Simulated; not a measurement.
# C₃H₈OSi: single points with varied inputs

How do the results and run time of C₃H₈OSi respond when the settings are drawn wide?

The runs use an electronic-structure code, Gaussian basis; the settings change from run to run.

**1. The molecule**

An earlier PBE0-D4 in a triple-zeta def2 set relaxation fixed the geometry.

13 atoms, charge 0, spin multiplicity 1.

Atoms are counted from 1 here; the program's logs count them from 0.

Bond lengths: C1–C2 1.520 Å, C1–H6 1.095 Å, C1–H7 1.096 Å, C1–H8 1.095 Å, C2–C3 1.531 Å, C2–Si4 1.927 Å, C2–H9 1.103 Å, C3–H10 1.094 Å, C3–H11 1.095 Å, C3–H12 1.095 Å, Si4–O5 1.654 Å, O5–H13 0.963 Å. Angles: C2–C1–H6 112.3°, C2–C1–H7 111.4°, C2–C1–H8 111.8°, H6–C1–H7 108.0°, H6–C1–H8 106.7°, H7–C1–H8 106.4°, C1–C2–C3 111.9°, C1–C2–Si4 117.3°, C1–C2–H9 108.7°, C3–C2–Si4 108.0°, C3–C2–H9 107.2°, Si4–C2–H9 103.0°, C2–C3–H10 112.0°, C2–C3–H11 111.2°, C2–C3–H12 111.4°, H10–C3–H11 107.2°, H10–C3–H12 107.5°, H11–C3–H12 107.2° and more.

**2. rPW86-PBE/cc-pVDZ**

Options: atoms shaken by 0.03 Å.

Contents of in.yaml:

```yaml
crystal:
  periodic: [false, false, false]
  atoms:
    - {symbol: C, position_ang: [-1.158487, 0.080852, 0.458424]}
    - {symbol: C, position_ang: [0.432490, 0.012162, 0.365845]}
    - {symbol: C, position_ang: [0.883557, -1.248189, -0.078806]}
    - {symbol: Si, position_ang: [1.270434, 1.464931, -0.600236]}
    - {symbol: O, position_ang: [-0.017815, 2.256478, -1.191380]}
    - {symbol: H, position_ang: [-1.455670, 1.033149, 0.905912]}
    - {symbol: H, position_ang: [-1.566153, -0.121119, -0.491732]}
    - {symbol: H, position_ang: [-1.524016, -0.717928, 1.028363]}
    - {symbol: H, position_ang: [0.751581, 0.191908, 1.411731]}
    - {symbol: H, position_ang: [2.060396, -1.329225, -0.113678]}
    - {symbol: H, position_ang: [0.564202, -1.554709, -1.129159]}
    - {symbol: H, position_ang: [0.691377, -2.139395, 0.585339]}
    - {symbol: H, position_ang: [-0.850892, 2.044941, -0.993578]}
basis:
  gaussian: {orbitals: cc-pVDZ}
hamiltonian: {xc: {name: rPW86-PBE}}
output: {forces: true}
```

The run is started by

```
> dft run in.yaml --threads 4 --pin off --events-out ev --progress --plain --max-ram 10444MiB
```

Standard output:

```text
Functional definition: rPW86-PBE
  name "rPW86-PBE"
  cite "Murray, Lee & Langreth, J. Chem. Theory Comput. 5, 2754 (2009) doi:10.1021/ct900365q"
  cite "Perdew, Burke & Ernzerhof, Phys. Rev. Lett. 77, 3865 (1996) doi:10.1103/PhysRevLett.77.3865"
  parent pbe
  exchange = rpw86_x
  correlation = pbe_c
1377 factors; their error is unknown
mean field evaluation 1: about -13165.5810 eV, gradient 9.2e1 eV
mean field evaluation 2: about -13099.8661 eV, gradient 1.8e2 eV
mean field evaluation 4: about -13183.6450 eV, gradient 2.0e1 eV
mean field evaluation 8: about -13184.5158 eV, gradient 9.5e-2 eV
mean field evaluation 16: about -13184.4731 eV, gradient 2.6e-4 eV
mean field -13184.47306220 eV, -484.5204482789 hartree, gradient 4.3e-5 eV, S^2 0.000000; 0 other end points of the search recorded, 0 dependent functions left out
the calculation of the forces begins
reference -13184.47316372 eV, -484.5204520098 hartree; 24, 24 occupied and 90, 90 virtual orbitals, 1377 factors
Total energy: -13184.47316372 eV, -484.5204520098 hartree
Atom 0 at    -1.158487     0.080852     0.458424 Å, force     2.696949     1.135884     0.110697 eV/Å
Atom 1 at     0.432490     0.012162     0.365845 Å, force    -2.840089     3.006972     1.685862 eV/Å
Atom 2 at     0.883557    -1.248189    -0.078806 Å, force     3.444113    -4.720396    -1.623044 eV/Å
Atom 3 at     1.270434     1.464931    -0.600236 Å, force     2.302365    -0.921757     0.588801 eV/Å
Atom 4 at    -0.017815     2.256478    -1.191380 Å, force     3.917255     3.085464    -2.391768 eV/Å
Atom 5 at    -1.455670     1.033149     0.905912 Å, force    -0.457606     0.310004    -0.045750 eV/Å
Atom 6 at    -1.566153    -0.121119    -0.491732 Å, force    -0.936636     0.224085    -1.984426 eV/Å
Atom 7 at    -1.524016    -0.717928     1.028363 Å, force    -0.692800    -1.589748     1.660959 eV/Å
Atom 8 at     0.751581     0.191908     1.411731 Å, force     0.379285     0.025206     0.258011 eV/Å
Atom 9 at     2.060396    -1.329225    -0.113678 Å, force    -1.440750     0.363292    -0.183766 eV/Å
Atom 10 at     0.564202    -1.554709    -1.129159 Å, force     0.070356     0.306754     0.751573 eV/Å
Atom 11 at     0.691377    -2.139395     0.585339 Å, force    -0.449567     0.407137    -0.207750 eV/Å
Atom 12 at    -0.850892     2.044941    -0.993578 Å, force    -5.992876    -1.632895     1.380603 eV/Å
Dipole moment:    -0.368788    -0.197160     0.183959 e Å
```

Wall time 2.5 s (4 threads of Arm Neoverse V2, shared host).

Largest force 6.363 eV/Å, dipole 2.19 D.

**3. B3LYP/def2-TZVPD**

Contents of in.yaml:

```yaml
crystal:
  periodic: [false, false, false]
  atoms:
    - {symbol: C, position_ang: [-1.114145, 0.068231, 0.452235]}
    - {symbol: C, position_ang: [0.404067, 0.038687, 0.386451]}
    - {symbol: C, position_ang: [0.928182, -1.312478, -0.106418]}
    - {symbol: Si, position_ang: [1.270199, 1.421480, -0.638373]}
    - {symbol: O, position_ang: [-0.000961, 2.313312, -1.206789]}
    - {symbol: H, position_ang: [-1.494212, 1.007994, 0.866757]}
    - {symbol: H, position_ang: [-1.560387, -0.069351, -0.539651]}
    - {symbol: H, position_ang: [-1.508870, -0.735248, 1.082867]}
    - {symbol: H, position_ang: [0.805757, 0.194298, 1.401566]}
    - {symbol: H, position_ang: [2.021133, -1.334858, -0.158393]}
    - {symbol: H, position_ang: [0.551479, -1.542190, -1.108625]}
    - {symbol: H, position_ang: [0.612727, -2.127991, 0.551985]}
    - {symbol: H, position_ang: [-0.894668, 2.043415, -0.968713]}
basis:
  gaussian: {orbitals: def2-TZVPD}
hamiltonian: {xc: {name: B3LYP}}
```

Same command.

Standard output:

```text
Functional definition: B3LYP
  name "B3LYP"
  cite "Stephens, Devlin, Chabalowski & Frisch, J. Phys. Chem. 98, 11623 (1994) doi:10.1021/j100096a001"
  cite "Becke, Phys. Rev. A 38, 3098 (1988) doi:10.1103/PhysRevA.38.3098"
  cite "Lee, Yang & Parr, Phys. Rev. B 37, 785 (1988) doi:10.1103/PhysRevB.37.785"
  cite "Vosko, Wilk & Nusair, Can. J. Phys. 58, 1200 (1980) doi:10.1139/p80-159"
  parameter a0 = 0.2
  parameter ax = 0.72
  parameter ac = 0.81
  exchange = (1 - a0 - ax)*slater_x + ax*b88_x + a0*exact_x
  correlation = (1 - ac)*vwn_rpa_c + ac*lyp_c
1403 factors; their error is unknown
mean field evaluation 1: about -13152.5161 eV, gradient 9.0e1 eV
mean field evaluation 2: about -13117.5437 eV, gradient 1.5e2 eV
mean field evaluation 4: about -13169.1815 eV, gradient 1.3e1 eV
mean field evaluation 8: about -13169.5074 eV, gradient 2.2e-1 eV
mean field evaluation 16: about -13169.4835 eV, gradient 4.3e-4 eV
mean field -13169.48346358 eV, -483.9695906900 hartree, gradient 4.2e-5 eV, S^2 0.000000; 0 other end points of the search recorded, 0 dependent functions left out
reference -13169.48376533 eV, -483.9696017791 hartree; 24, 24 occupied and 242, 242 virtual orbitals, 1403 factors
Total energy: -13169.48376533 eV, -483.9696017791 hartree
```

Run time: 3 s. Hardware: 4 threads of Arm Neoverse V2, shared host; peak memory 0.54 GiB.

**4. LC-wPBE/cc-pVTZ-DK**

Set apart from the defaults: finite nuclei.

Changes to in.yaml since step 3:

```diff
@@ -17,3 +17,4 @@
 basis:
-  gaussian: {orbitals: def2-TZVPD}
-hamiltonian: {xc: {name: B3LYP}}
+  gaussian: {orbitals: cc-pVTZ-DK, nuclear_model: gaussian}
+hamiltonian: {xc: {name: LC-wPBE}}
+output: {forces: true}
```

Launched as before.

Standard output:

```text
Functional definition: LC-wPBE
  name "LC-wPBE"
  cite "Vydrov & Scuseria, J. Chem. Phys. 125, 234109 (2006) doi:10.1063/1.2409292"
  cite "Heyd & Scuseria, J. Chem. Phys. 120, 7274 (2004) doi:10.1063/1.1668634"
  cite "Ernzerhof & Perdew, J. Chem. Phys. 109, 3313 (1998) doi:10.1063/1.476928"
  cite "Perdew, Burke & Ernzerhof, Phys. Rev. Lett. 77, 3865 (1996) doi:10.1103/PhysRevLett.77.3865"
  parent pbe
  parameter omega = 0.4/bohr
  exchange = pbe_x_sr(omega) + exact_x_lr(omega)
  correlation = pbe_c
1411 factors; their error is unknown
476 factors; integrals over basis functions are off by at most 1.7e-5 eV
mean field evaluation 1: about -13174.6066 eV, gradient 6.2e1 eV
mean field evaluation 2: about -13175.4487 eV, gradient 6.3e1 eV
mean field evaluation 4: about -13182.0589 eV, gradient 2.9e0 eV
mean field evaluation 8: about -13182.0863 eV, gradient 6.1e-2 eV
mean field evaluation 16: about -13182.0351 eV, gradient 1.8e-4 eV
mean field -13182.03511659 eV, -484.4308554303 hartree, gradient 6.8e-5 eV, S^2 0.000000; 0 other end points of the search recorded, 0 dependent functions left out
the calculation of the forces begins
reference -13182.03511659 eV, -484.4308554305 hartree; 24, 24 occupied and 242, 242 virtual orbitals, 1411 factors
Total energy: -13182.03511659 eV, -484.4308554305 hartree
Relativity: scalar
Atom 0 at    -1.114145     0.068231     0.452235 Å, force    -0.092813    -0.022327     0.003378 eV/Å
Atom 1 at     0.404067     0.038687     0.386451 Å, force     0.082780     0.073203     0.033174 eV/Å
Atom 2 at     0.928182    -1.312478    -0.106418 Å, force    -0.002776    -0.043735    -0.007447 eV/Å
Atom 3 at     1.270199     1.421480    -0.638373 Å, force     0.048671    -0.139429     0.083162 eV/Å
Atom 4 at    -0.000961     2.313312    -1.206789 Å, force    -0.202395     0.017843     0.005377 eV/Å
Atom 5 at    -1.494212     1.007994     0.866757 Å, force     0.039938    -0.067172    -0.031701 eV/Å
Atom 6 at    -1.560387    -0.069351    -0.539651 Å, force     0.043336     0.013801     0.071479 eV/Å
Atom 7 at    -1.508870    -0.735248     1.082867 Å, force     0.047981     0.064205    -0.050639 eV/Å
Atom 8 at     0.805757     0.194298     1.401566 Å, force    -0.048498    -0.026156    -0.108301 eV/Å
Atom 9 at     2.021133    -1.334858    -0.158393 Å, force    -0.081302     0.010271     0.009272 eV/Å
Atom 10 at     0.551479    -1.542190    -1.108625 Å, force     0.025002     0.016759     0.074863 eV/Å
Atom 11 at     0.612727    -2.127991     0.551985 Å, force     0.024599     0.074246    -0.054205 eV/Å
Atom 12 at    -0.894668     2.043415    -0.968713 Å, force     0.115478     0.028491    -0.028411 eV/Å
Dipole moment:    -0.370764    -0.295934     0.240585 e Å
```

It took 3.2 s on 4 threads of Arm Neoverse V2, shared host; peak memory 0.55 GiB.

Largest force 0.203 eV/Å, dipole 2.55 D.

**5. RPBE/6-31++G****

Options: charge +1, multiplicity 2, atoms shaken by 0.03 Å, D3(BJ) with three-body dispersion.

Contents of in.yaml:

```yaml
crystal:
  periodic: [false, false, false]
  atoms:
    - {symbol: C, position_ang: [-1.064838, 0.063980, 0.421685]}
    - {symbol: C, position_ang: [0.410471, 0.056792, 0.365612]}
    - {symbol: C, position_ang: [0.888558, -1.312416, -0.088779]}
    - {symbol: Si, position_ang: [1.275223, 1.436964, -0.592403]}
    - {symbol: O, position_ang: [-0.019434, 2.327521, -1.233972]}
    - {symbol: H, position_ang: [-1.482032, 1.014392, 0.868762]}
    - {symbol: H, position_ang: [-1.578112, -0.067605, -0.512458]}
    - {symbol: H, position_ang: [-1.471782, -0.750602, 1.064126]}
    - {symbol: H, position_ang: [0.811020, 0.157827, 1.392128]}
    - {symbol: H, position_ang: [1.975403, -1.330510, -0.140249]}
    - {symbol: H, position_ang: [0.601388, -1.517438, -1.076730]}
    - {symbol: H, position_ang: [0.589334, -2.153557, 0.507722]}
    - {symbol: H, position_ang: [-0.897540, 2.067495, -0.990215]}
basis:
  gaussian: {orbitals: "6-31++G**"}
total_charge: 1
magnetization: {spin_polarized: true, initial_magnetization: 1}
hamiltonian: {xc: {name: RPBE}, dispersion: d3bjatm}
output: {forces: true}
```

Launched as before.

Standard output:

```text
Functional definition: RPBE
  name "RPBE"
  cite "Hammer, Hansen & Nørskov, Phys. Rev. B 59, 7413 (1999) doi:10.1103/PhysRevB.59.7413"
  cite "Perdew, Burke & Ernzerhof, Phys. Rev. Lett. 77, 3865 (1996) doi:10.1103/PhysRevLett.77.3865"
  parameter kappa = 0.804
  parameter beta = 0.06672455060314922
  exchange = rpbe_x(kappa = kappa, mu = beta*pi^2/3)
  correlation = pbe_c(beta = beta)
1465 factors; their error is unknown
mean field evaluation 1: about -13118.2567 eV, gradient 9.1e1 eV
mean field evaluation 2: about -12899.7239 eV, gradient 2.0e2 eV
mean field evaluation 4: about -13153.4150 eV, gradient 2.4e1 eV
mean field evaluation 8: about -13157.1911 eV, gradient 3.2e-1 eV
mean field evaluation 16: about -13157.1090 eV, gradient 1.2e-3 eV
mean field -13157.10895982 eV, -483.5148360644 hartree, gradient 3.1e-5 eV, S^2 0.754841; 0 other end points of the search recorded, 0 dependent functions left out
the calculation of the forces begins
reference -13157.10904535 eV, -483.5148392080 hartree; 24, 23 occupied and 123, 124 virtual orbitals, 1465 factors
Total energy: -13158.62829209 eV, -483.5706704958 hartree
Atom 0 at    -1.064838     0.063980     0.421685 Å, force    -2.045606     1.990657     0.967357 eV/Å
Atom 1 at     0.410471     0.056792     0.365612 Å, force     0.484153    -2.401514     1.861421 eV/Å
Atom 2 at     0.888558    -1.312416    -0.088779 Å, force     1.916834     0.698738    -0.304186 eV/Å
Atom 3 at     1.275223     1.436964    -0.592403 Å, force    -2.104205     1.305774    -1.019171 eV/Å
Atom 4 at    -0.019434     2.327521    -1.233972 Å, force     3.233454    -0.018699    -0.033885 eV/Å
Atom 5 at    -1.482032     1.014392     0.868762 Å, force     0.250172    -0.625135    -0.148781 eV/Å
Atom 6 at    -1.578112    -0.067605    -0.512458 Å, force    -0.168915    -0.239852    -1.069247 eV/Å
Atom 7 at    -1.471782    -0.750602     1.064126 Å, force     0.547682     0.082930     0.014566 eV/Å
Atom 8 at     0.811020     0.157827     1.392128 Å, force     0.213724     0.510898     0.074927 eV/Å
Atom 9 at     1.975403    -1.330510    -0.140249 Å, force     0.626550    -0.202202     0.224074 eV/Å
Atom 10 at     0.601388    -1.517438    -1.076730 Å, force    -0.877003    -0.385866    -1.843266 eV/Å
Atom 11 at     0.589334    -2.153557     0.507722 Å, force    -0.541573    -0.355610     0.932242 eV/Å
Atom 12 at    -0.897540     2.067495    -0.990215 Å, force    -1.535266    -0.360120     0.343948 eV/Å
Dipole moment:     0.184838    -0.083530     0.199431 e Å
```

It took 2.5 s on 4 threads of Arm Neoverse V2, shared host.

Largest force 3.234 eV/Å, ⟨S²⟩ 0.755.

**6. BLYP/def2-TZVPD**

Options: D3(BJ) dispersion, the search for lower states set to off.

Contents of in.yaml:

```yaml
crystal:
  periodic: [false, false, false]
  atoms:
    - {symbol: C, position_ang: [-1.114145, 0.068231, 0.452235]}
    - {symbol: C, position_ang: [0.404067, 0.038687, 0.386451]}
    - {symbol: C, position_ang: [0.928182, -1.312478, -0.106418]}
    - {symbol: Si, position_ang: [1.270199, 1.421480, -0.638373]}
    - {symbol: O, position_ang: [-0.000961, 2.313312, -1.206789]}
    - {symbol: H, position_ang: [-1.494212, 1.007994, 0.866757]}
    - {symbol: H, position_ang: [-1.560387, -0.069351, -0.539651]}
    - {symbol: H, position_ang: [-1.508870, -0.735248, 1.082867]}
    - {symbol: H, position_ang: [0.805757, 0.194298, 1.401566]}
    - {symbol: H, position_ang: [2.021133, -1.334858, -0.158393]}
    - {symbol: H, position_ang: [0.551479, -1.542190, -1.108625]}
    - {symbol: H, position_ang: [0.612727, -2.127991, 0.551985]}
    - {symbol: H, position_ang: [-0.894668, 2.043415, -0.968713]}
basis:
  gaussian: {orbitals: def2-TZVPD}
hamiltonian: {xc: {name: BLYP}, dispersion: d3bj}
scf: {lower_state_search: off}
output: {forces: true}
```

Same command.

Standard output:

```text
Functional definition: BLYP
  name "BLYP"
  cite "Becke, Phys. Rev. A 38, 3098 (1988) doi:10.1103/PhysRevA.38.3098"
  cite "Lee, Yang & Parr, Phys. Rev. B 37, 785 (1988) doi:10.1103/PhysRevB.37.785"
  parameter beta = 0.0042
  parameter a = 0.04918
  parameter b = 0.132
  parameter c = 0.2533
  parameter d = 0.349
  exchange = b88_x(beta = beta)
  correlation = lyp_c(a = a, b = b, c = c, d = d)
these checks for a lower state are left out or cut short: stability, starts, cluster_reference, orbital_swaps, neighbouring_geometries, increment
1389 factors; their error is unknown
mean field evaluation 1: about -13142.3283 eV, gradient 1.1e2 eV
mean field evaluation 2: about -13021.9289 eV, gradient 2.3e2 eV
mean field evaluation 4: about -13164.8963 eV, gradient 2.8e1 eV
mean field evaluation 8: about -13166.4753 eV, gradient 1.7e-1 eV
mean field evaluation 16: about -13166.4191 eV, gradient 8.8e-4 eV
mean field -13166.41911873 eV, -483.8569780937 hartree, gradient 3.0e-6 eV, S^2 0.000000; 0 other end points of the search recorded, 0 dependent functions left out
the calculation of the forces begins
reference -13166.41951199 eV, -483.8569925458 hartree; 24, 24 occupied and 242, 242 virtual orbitals, 1389 factors
Total energy: -13167.06639080 eV, -483.8807649039 hartree
Atom 0 at    -1.114145     0.068231     0.452235 Å, force    -0.242704     0.014223     0.034543 eV/Å
Atom 1 at     0.404067     0.038687     0.386451 Å, force     0.126748     0.094395     0.133997 eV/Å
Atom 2 at     0.928182    -1.312478    -0.106418 Å, force     0.103589    -0.255110    -0.061391 eV/Å
Atom 3 at     1.270199     1.421480    -0.638373 Å, force     0.689394    -0.089035     0.063044 eV/Å
Atom 4 at    -0.000961     2.313312    -1.206789 Å, force     0.061236     0.562349    -0.408740 eV/Å
Atom 5 at    -1.494212     1.007994     0.866757 Å, force    -0.076414     0.145453     0.062556 eV/Å
Atom 6 at    -1.560387    -0.069351    -0.539651 Å, force    -0.082061    -0.021114    -0.150451 eV/Å
Atom 7 at    -1.508870    -0.735248     1.082867 Å, force    -0.078409    -0.135469     0.106888 eV/Å
Atom 8 at     0.805757     0.194298     1.401566 Å, force     0.054957     0.020879     0.168782 eV/Å
Atom 9 at     2.021133    -1.334858    -0.158393 Å, force     0.173395    -0.025691    -0.009803 eV/Å
Atom 10 at     0.551479    -1.542190    -1.108625 Å, force    -0.056789    -0.042980    -0.162501 eV/Å
Atom 11 at     0.612727    -2.127991     0.551985 Å, force    -0.046732    -0.149801     0.102528 eV/Å
Atom 12 at    -0.894668     2.043415    -0.968713 Å, force    -0.626209    -0.118099     0.120548 eV/Å
Dipole moment:    -0.321225    -0.293805     0.240122 e Å
Checks for a lower state left out: stability, starts, cluster_reference, orbital_swaps, neighbouring_geometries, increment
```

Run time: 2.2 s. Hardware: 4 threads of Arm Neoverse V2, shared host; peak memory 0.36 GiB.

Largest force 0.698 eV/Å, dipole 2.39 D.

**7. PBE0/x2c-TZVPPall**

Options: coordinates scaled by 0.96, the search for lower states set to off.

Contents of in.yaml:

```yaml
crystal:
  periodic: [false, false, false]
  atoms:
    - {symbol: C, position_ang: [-1.069579, 0.065502, 0.434145]}
    - {symbol: C, position_ang: [0.387904, 0.037139, 0.370992]}
    - {symbol: C, position_ang: [0.891055, -1.259979, -0.102161]}
    - {symbol: Si, position_ang: [1.219391, 1.364620, -0.612838]}
    - {symbol: O, position_ang: [-0.000922, 2.220779, -1.158517]}
    - {symbol: H, position_ang: [-1.434444, 0.967674, 0.832087]}
    - {symbol: H, position_ang: [-1.497972, -0.066577, -0.518065]}
    - {symbol: H, position_ang: [-1.448515, -0.705838, 1.039553]}
    - {symbol: H, position_ang: [0.773527, 0.186526, 1.345504]}
    - {symbol: H, position_ang: [1.940288, -1.281463, -0.152057]}
    - {symbol: H, position_ang: [0.529420, -1.480502, -1.064280]}
    - {symbol: H, position_ang: [0.588218, -2.042871, 0.529905]}
    - {symbol: H, position_ang: [-0.858881, 1.961679, -0.929964]}
basis:
  gaussian: {orbitals: x2c-TZVPPall}
hamiltonian: {xc: {name: PBE0}}
scf: {lower_state_search: off}
```

Same command.

Standard output:

```text
Functional definition: PBE0
  name "PBE0"
  cite "Adamo & Barone, J. Chem. Phys. 110, 6158 (1999) doi:10.1063/1.478522"
  cite "Perdew, Burke & Ernzerhof, Phys. Rev. Lett. 77, 3865 (1996) doi:10.1103/PhysRevLett.77.3865"
  parent pbe
  parameter a = 0.25
  parameter kappa = 0.804
  parameter beta = 0.06672455060314922
  exchange = (1 - a)*pbe_x(kappa = kappa, mu = beta*pi^2/3) + a*exact_x
  correlation = pbe_c(beta = beta)
these checks for a lower state are left out or cut short: stability, starts, cluster_reference, orbital_swaps, neighbouring_geometries, increment
1465 factors; their error is unknown
mean field evaluation 1: about -13162.7178 eV, gradient 8.6e1 eV
mean field evaluation 2: about -13146.6822 eV, gradient 1.2e2 eV
mean field evaluation 4: about -13177.7556 eV, gradient 7.4e0 eV
mean field evaluation 8: about -13177.8621 eV, gradient 5.1e-1 eV
mean field evaluation 16: about -13177.8625 eV, gradient 3.7e-5 eV
mean field -13177.86245707 eV, -484.2775130213 hartree, gradient 3.3e-6 eV, S^2 0.000000; 0 other end points of the search recorded, 0 dependent functions left out
reference -13177.86248851 eV, -484.2775141766 hartree; 24, 24 occupied and 254, 254 virtual orbitals, 1465 factors
Total energy: -13177.86248851 eV, -484.2775141766 hartree
Relativity: scalar
Checks for a lower state left out: stability, starts, cluster_reference, orbital_swaps, neighbouring_geometries, increment
```

Wall time 1.8 s (4 threads of Arm Neoverse V2, shared host); peak memory 0.57 GiB.

[end of part 1 of 2]
